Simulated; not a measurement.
# InCu (P6_3/mmc): notebook

Runs on InCu. Level: PBEsol. Tasks: phonons, elastic constants.

All numbers are computed with an electronic-structure code; they aren't measurements. Logs are shortened: lines on timing, memory, paths and dates and some standing lists are left out, and cuts for length are marked.

## 1. The crystal as given

It takes space group P6_3/mmc (No. 194, hexagonal). Conventional cell: a = 4.177 Å, b = 4.177 Å, c = 4.936 Å, α = 90.00°, β = 90.00°, γ = 120.00°. Around In (site symmetry -6m2) lie 6 Cu at 2.71 Å. Cu (site symmetry -3m) has 2 Cu at 2.47 Å and 6 In at 2.71 Å as nearest neighbours.

The cell comes from a database or a generator and needn't be the stable form of this composition.

## 2. Phonons, PBEsol

input.yaml

```yaml
crystal:
  lattice:
    - [4.1766380098, 0.0, 0.0]
    - [-2.0883190049, 3.6170746189, 0.0]
    - [0.0, 0.0, 4.93565492]
  atoms:
    - { symbol: In, position: [0.6666666667, 0.3333333333, 0.75] }
    - { symbol: In, position: [0.3333333333, 0.6666666667, 0.25] }
    - { symbol: Cu, position: [0.0, 0.0, 0.0] }
    - { symbol: Cu, position: [0.0, 0.0, 0.5] }
hamiltonian:
  xc: pbesol
  pseudopotentials: { kind: paw }
kpoints:
  mp_grid: { grid: [6, 6, 6] }
scf:
  occupations: { method: fermi_dirac, width: 0.05 }
phonons:
  method: dfpt
```

Potentials or basis: built-in PAW.

Run with:

```bash
$ dft run input.yaml --threads 2 --pin off --max-ram 5632MiB --backend cpu --events-out ev --progress --plain --runs-dir out
```

The log of the run:

```text
Warning: RAYON_NUM_THREADS=2 ignored (pool sized by the plan → 2); use --threads N
Engine: dft, aarch64-unknown-linux-gnu
Pseudopotentials: kind: paw
Pseudopotential: In, paw, valence charge 13, recommended cutoff 420 eV (normal), In.paw
Pseudopotential: Cu, paw, valence charge 19, recommended cutoff 420 eV (normal), Cu.paw
Functional definition: PBEsol
  exchange = pbesol_x
  correlation = pbesol_c
Crystal: 4 atoms, lattice volume = 74.564 Å³
Basis set: ecut = 420 eV, 1427 PW (Γ), exchange–correlation on 60×60×72 points (8 copies of the dense FFT grid, shifted against one another)
Bands: 39, of which v1, the nominal top of the filled ones, is band 32 counted from 1 (31 counted from 0)
Symmetry: 24 space group operations
k-points: 68 of 216 (irreducible under 2 space group operations, time reversal used)
Non-local potential: In, projectors of the file, l = 0: 2, l = 1: 2, l = 2: 2, l = 3: 2
Non-local potential: Cu, projectors of the file, l = 0: 3, l = 1: 2, l = 2: 3, l = 3: 1
PAW form: soft (Blöchl's): semilocal exchange-correlation on the pseudo side does not see the compensation charge
PAW frozen core: In, regenerated for the run's functional, and the local potential with it (the file was generated under x = pbe(κ = 0.804, μ = 0.2195149727645171), c = pbe(β = 0.06672455060314922))
PAW frozen core: Cu, regenerated for the run's functional, and the local potential with it (the file was generated under x = pbe(κ = 0.804, μ = 0.2195149727645171), c = pbe(β = 0.06672455060314922))
PAW one-centre angular grid: In, 590 points (default); XC on 64 Gauss nodes
PAW one-centre angular grid: Cu, 590 points (default); XC on 64 Gauss nodes
Initial density: superposition of atomic densities (neutral atoms: chi_scale 0, normalization atom), corrected by the library's trained network
Initial wavefunctions: pseudopotential atomic-orbital guess
Functional: x = pbesol(κ = 0.804, μ = 0.12345679012345678), c = pbesol(β = 0.046)
SCF iter   1: F=—  HF=-24228.202614 eV  |F-HF|=—  |Δ(HF+E_count)|=         —  Δρ=1.29e-2  dr2=7.49e-2  ethr=1.77e-3  ⟨swp⟩=6.4  Hψ=10213  notcnv=0  defer=11
preconditioner: auto → LDOS  [metal: Δε(μ)=0.066 eV  Ē_g=12.679 eV  σ=0.050 eV  W_gap=0.30  n_scr=22 (ndim 8)  ℏωp=29.8 eV  f_vac=0.012  D(μ)=2.20/eV (n_scr^D=20)  β→1.0]
SCF iter   2: F=—  HF=-24228.283416 eV  |F-HF|=—  |Δ(HF+E_count)|=   8.08e-2  Δρ=3.12e-2  dr2=4.06e-1  ethr=1.17e-4  ⟨swp⟩=2.1  Hψ=5751  notcnv=0  defer=106
preconditioner: auto → Resta (q_TF=auto, 2.660 Å⁻¹)  ε∞=6.3  [insulator: Δε(μ)=0.139 eV  Ē_g=12.913 eV  σ=0.050 eV  W_gap=0.55  n_scr=22 (ndim 8)  ℏωp=29.8 eV  f_vac=0.009  D(μ)=1.41/eV (n_scr^D=8)  ε∞_Penn≈6.3  β→0.5]
SCF iter   3: F=—  HF=-24228.188009 eV  |F-HF|=—  |Δ(HF+E_count)|=   9.54e-2  Δρ=1.10e-3  dr2=8.61e-4  ethr=1.17e-4  ⟨swp⟩=2.0  Hψ=5092  notcnv=0  defer=106
SCF iter   4: F=—  HF=-24228.187903 eV  |F-HF|=—  |Δ(HF+E_count)|=   1.05e-4  Δρ=2.97e-4  dr2=1.18e-4  ethr=1.35e-6  ⟨swp⟩=1.1  Hψ=3274  notcnv=0  defer=104
SCF iter   5: F=—  HF=-24228.187887 eV  |F-HF|=—  |Δ(HF+E_count)|=   1.59e-5  Δρ=7.75e-5  dr2=2.97e-6  ethr=1.85e-7  ⟨swp⟩=2.0  Hψ=3475  notcnv=0  defer=104
SCF iter   6: F=—  HF=-24228.187895 eV  |F-HF|=—  |Δ(HF+E_count)|=   7.72e-6  Δρ=4.76e-5  dr2=1.20e-6  ethr=4.65e-9  ⟨swp⟩=2.8  Hψ=4494  notcnv=0  defer=104
SCF iter   7: F=—  HF=-24228.187895 eV  |F-HF|=—  |Δ(HF+E_count)|=   1.47e-7  Δρ=7.64e-6  dr2=6.65e-8  ethr=1.88e-9  ⟨swp⟩=3.0  Hψ=4374  notcnv=0  defer=104
SCF iter   8: F=—  HF=-24228.187895 eV  |F-HF|=—  |Δ(HF+E_count)|=   4.25e-9  Δρ=3.77e-6  dr2=9.23e-9  ethr=1.04e-10  ⟨swp⟩=2.1  Hψ=3611  notcnv=0  defer=104
SCF iter   9: F=—  HF=-24228.187895 eV  |F-HF|=—  |Δ(HF+E_count)|=   1.69e-9  Δρ=3.79e-7  dr2=1.12e-10  ethr=1.44e-11  ⟨swp⟩=2.0  Hψ=3233  notcnv=0  defer=104
SCF iter  10: F=-24228.187895 eV  HF=-24228.187895 eV  |F-HF|=0.00e0  |Δ(HF+E_count)|=  2.91e-11  Δρ=9.16e-8  dr2=4.13e-12  ethr=1.00e-12  ⟨swp⟩=10.5  Hψ=14319  notcnv=0
SCF 1 converged in 10 iterations: F = -24228.187895 eV  dr2 = 4.13e-12
DFPT response loops at Γ: preconditioner auto → Kerker (q_TF=auto, 2.660 Å⁻¹) (partly filled bands, converged f_vac=0.006); β = 1.00, the filter's whole step (`scf.mixing.beta` (0.50) is not read by the response loops under this deck's `scf.mixing.preconditioner`; to damp them name `kerker` or `kerker_dos`, under which they read `scf.mixing.beta`, and type it under 1.00, their step now; both keys bind the ground state too); Broyden in place of MSR1
SCF converged after 10 iterations
Free energy (F): -24228.187895 eV
Harris-Foulkes:  -24228.187895 eV  (|F-HF|=0.00e0)
Internal energy: -24228.171636 eV  (E = F + TS)
E sigma→0 (E₀):  -24228.179765 eV
Entropy (-TS):   -0.016259 eV (-4.065 meV/atom)
Fermi energy:    12.142040 eV
--- Per-component energies (eV) ---
  E_band       = -891.492235
  E_kinetic    = 1086.992913
  E_local      = -12369.557479  (includes V_loc(G=0)·N_el)
  E_nonlocal   = 1519.394275
  E_hartree    = 5403.443630
  E_xc         = -605.696055
  E_vxc        = -431.368047  (∫ρ·V_xc dr)
  E_paw        = -11419.968878  (= ΣΔE_a)
  E_vpaw       = -1503.841913  (= ΣTr[D̂ρ^β])
  E_aug_tail   = 0.000586  (compensation charges beyond the density's cutoff)
  E_ewald      = -7843.664837
  E_core_change = 0.884209  (= ΣΔE_core)
  E_smearing   = -0.016259  (= −TS)
  E_closure    = 0.000000  (closes the sum)
  Σ components = -24228.187895   (vs F -24228.187895, Δ=0.00e0)
--- Band table (eV; the first three rows and the last of 68) ---
  k-point 0: bands = ["-100.3637", "-100.3561", "-57.9196", "-57.8918", "-57.8918", "-57.8842", "-57.8842", "-57.8348", "-2.2077", "-2.2077", "-2.1737", "-2.0865", "-2.0865", "-2.0650", "-2.0650", "-2.0155", "-1.9703", "-1.9703", "2.6168", "8.1224", "8.1606", "8.4052", "8.4052", "8.8145", "8.8145", "8.9292", "9.3070", "9.3070", "9.7971", "9.7971", "11.6853", "14.5957", "14.5957", "15.9727", "15.9727", "17.0484", "17.1522", "20.4174", "20.5976"]
  k-point 1: bands = ["-100.3632", "-100.3566", "-57.9139", "-57.8913", "-57.8913", "-57.8847", "-57.8847", "-57.8405", "-2.2130", "-2.2130", "-2.1608", "-2.0923", "-2.0923", "-2.0645", "-2.0645", "-2.0234", "-1.9609", "-1.9609", "2.8002", "6.9676", "8.2277", "8.4697", "8.4697", "8.8623", "8.8623", "9.2606", "9.2606", "9.3933", "9.6930", "9.6930", "12.5546", "14.8014", "14.8014", "16.0396", "16.0396", "17.1443", "17.3433", "19.6996", "19.9354"]
  k-point 2: bands = ["-100.3618", "-100.3580", "-57.8985", "-57.8899", "-57.8899", "-57.8861", "-57.8861", "-57.8561", "-2.2113", "-2.2113", "-2.1432", "-2.1432", "-2.1271", "-2.0473", "-2.0200", "-2.0200", "-1.9587", "-1.9587", "3.3489", "5.4876", "8.5191", "8.6491", "8.6491", "8.9959", "8.9959", "9.1208", "9.1208", "9.2965", "9.4495", "9.4495", "14.5210", "15.3292", "15.3292", "16.1367", "16.1367", "17.4359", "17.8684", "18.3015", "19.0013"]
  k-point 67: bands = ["-100.3632", "-100.3566", "-57.9139", "-57.8914", "-57.8913", "-57.8847", "-57.8847", "-57.8405", "-2.2614", "-2.1783", "-2.1621", "-2.1137", "-2.0627", "-2.0467", "-2.0050", "-1.9930", "-1.9870", "-1.9441", "5.1236", "6.7012", "7.7140", "8.3896", "8.4011", "8.9666", "9.0897", "9.1499", "9.2274", "9.5796", "9.5902", "9.7888", "10.3226", "10.6840", "12.2830", "14.3703", "15.2433", "16.6818", "18.0799", "18.8605", "20.6157"]
--- Phonons (Γ-DFPT): 4 representative perturbations + reference, on 68 of 216 k-points (Σ response iterations 15) ---
  k mesh reduced under 2 symmetry operations, with k and −k counted as one. Each operation leaves every solved perturbation unchanged. A smaller set is not used because it would not reduce the number of displacements times k-points to solve
  ASR residual: 1.225e-4 → 0.000e0 eV/Å²; symmetrization residual: 1.398e-5 eV/Å²
  ASR residual per site (eV/Å²): 2.98e-5 2.98e-5 1.22e-4 1.22e-4
  Γ frequencies (cm⁻¹): 0.00 0.00 0.00 88.93 108.12 108.12 123.51 133.68 133.68 166.42 166.42 228.81
  non-analytic LO–TO correction: not included (Born effective charges unavailable; polar crystals: no LO–TO splitting at Γ)
```

It took 58 s on 2 threads of Arm Neoverse V2, shared host; peak memory 0.95 GiB.

What came out:

```yaml
Free_energy: -24228.1879 eV
Band_gap_on_the_k_mesh: none (metal or under the smearing width)
Highest_phonon_frequency_at_Γ: 229 cm⁻¹
```

Levels at points of the mesh, in eV from the Fermi level:
```tsv
k point	band 28	band 29	band 30	band 31	band 32	band 33	band 34	band 35	band 36	band 37
(0.00, 0.00, 0.00)	-2.84	-2.34	-2.34	-0.46	2.45	2.45	3.83	3.83	4.91	5.01
(0.00, 0.00, -0.50)	-2.95	-2.95	-2.95	3.77	3.77	3.77	3.77	4.45	4.45	5.76
(0.00, -0.50, 0.00)	-2.42	-2.36	-2.34	-0.80	-0.31	0.07	0.81	2.29	4.22	6.78
(0.00, -0.50, -0.50)	-2.90	-2.75	-2.75	-2.37	-2.37	1.67	1.67	3.20	3.20	8.50
(-0.50, 0.00, 0.00)	-2.42	-2.36	-2.34	-0.80	-0.31	0.07	0.81	2.29	4.22	6.78
(-0.50, 0.00, -0.50)	-2.90	-2.75	-2.75	-2.37	-2.37	1.67	1.67	3.20	3.20	8.50
```

Phonon frequencies in cm⁻¹ (negative: imaginary):
```csv
q point,frequencies
"(0.000, 0.000, 0.000)",0 0 0 89 108 108 124 134 134 166 166 229
```

Caveat: the PAW data sets come from PBE, with cores solved anew for the run's functional, which leaves a small shift of forces and pressure.

## 3. Elastic constants, PBEsol

Edit input.yaml of step 2 so:

```diff
@@ -17,3 +17,7 @@
   occupations: { method: fermi_dirac, width: 0.05 }
-phonons:
-  method: dfpt
+output:
+  forces: true
+  stress: true
+elastic:
+  mode: clamped_ion
+  stencil: two_point
```

Potentials or basis: built-in PAW.

Run with:

```bash
$ dft run input.yaml --threads 2 --pin off --max-ram 5632MiB --backend cpu --events-out ev --progress --plain --runs-dir out
```

Run time: 29 s. Hardware: 2 threads of Arm Neoverse V2, shared host; peak memory 0.48 GiB.

Results (log left out):

- Free energy: -24228.1879 eV
- Pressure: -1.4 GPa
- Band gap on the k mesh: none (metal or under the smearing width)
- Voigt bulk modulus: 77 GPa

Stress tensor (GPa, compression positive):
```
-0.89  0.00  0.00
 0.00 -0.89  0.00
 0.00  0.00 -2.56
```

Levels at points of the mesh, in eV from the Fermi level:
| k point | band 28 | band 29 | band 30 | band 31 | band 32 | band 33 | band 34 | band 35 | band 36 | band 37 |
| --- | --- | --- | --- | --- | --- | --- | --- | --- | --- | --- |
| (0.00, 0.00, 0.00) | -2.84 | -2.34 | -2.34 | -0.46 | 2.45 | 2.45 | 3.83 | 3.83 | 4.91 | 5.01 |
| (0.00, 0.00, -0.50) | -2.95 | -2.95 | -2.95 | 3.77 | 3.77 | 3.77 | 3.77 | 4.45 | 4.45 | 5.76 |
| (0.00, -0.50, 0.00) | -2.42 | -2.36 | -2.34 | -0.80 | -0.31 | 0.07 | 0.81 | 2.29 | 4.22 | 6.78 |
| (0.00, -0.50, -0.50) | -2.90 | -2.75 | -2.75 | -2.37 | -2.37 | 1.67 | 1.67 | 3.20 | 3.20 | 8.50 |

Elastic tensor in Voigt notation (GPa, ions clamped, in the Cartesian axes of the cell as first typed):
```
 98  77  53   0   0   0
 77  98  53   0   0   0
 51  51 137   0   0   0
  0   0   0  17   0   0
  0   0   0   0  17   0
  0   0   0   0   0  10
```

Caveat: elastic constants of metals need much finer meshes, so these are rough; the PAW data sets come from PBE, with cores solved anew for the run's functional, which leaves a small shift of forces and pressure.
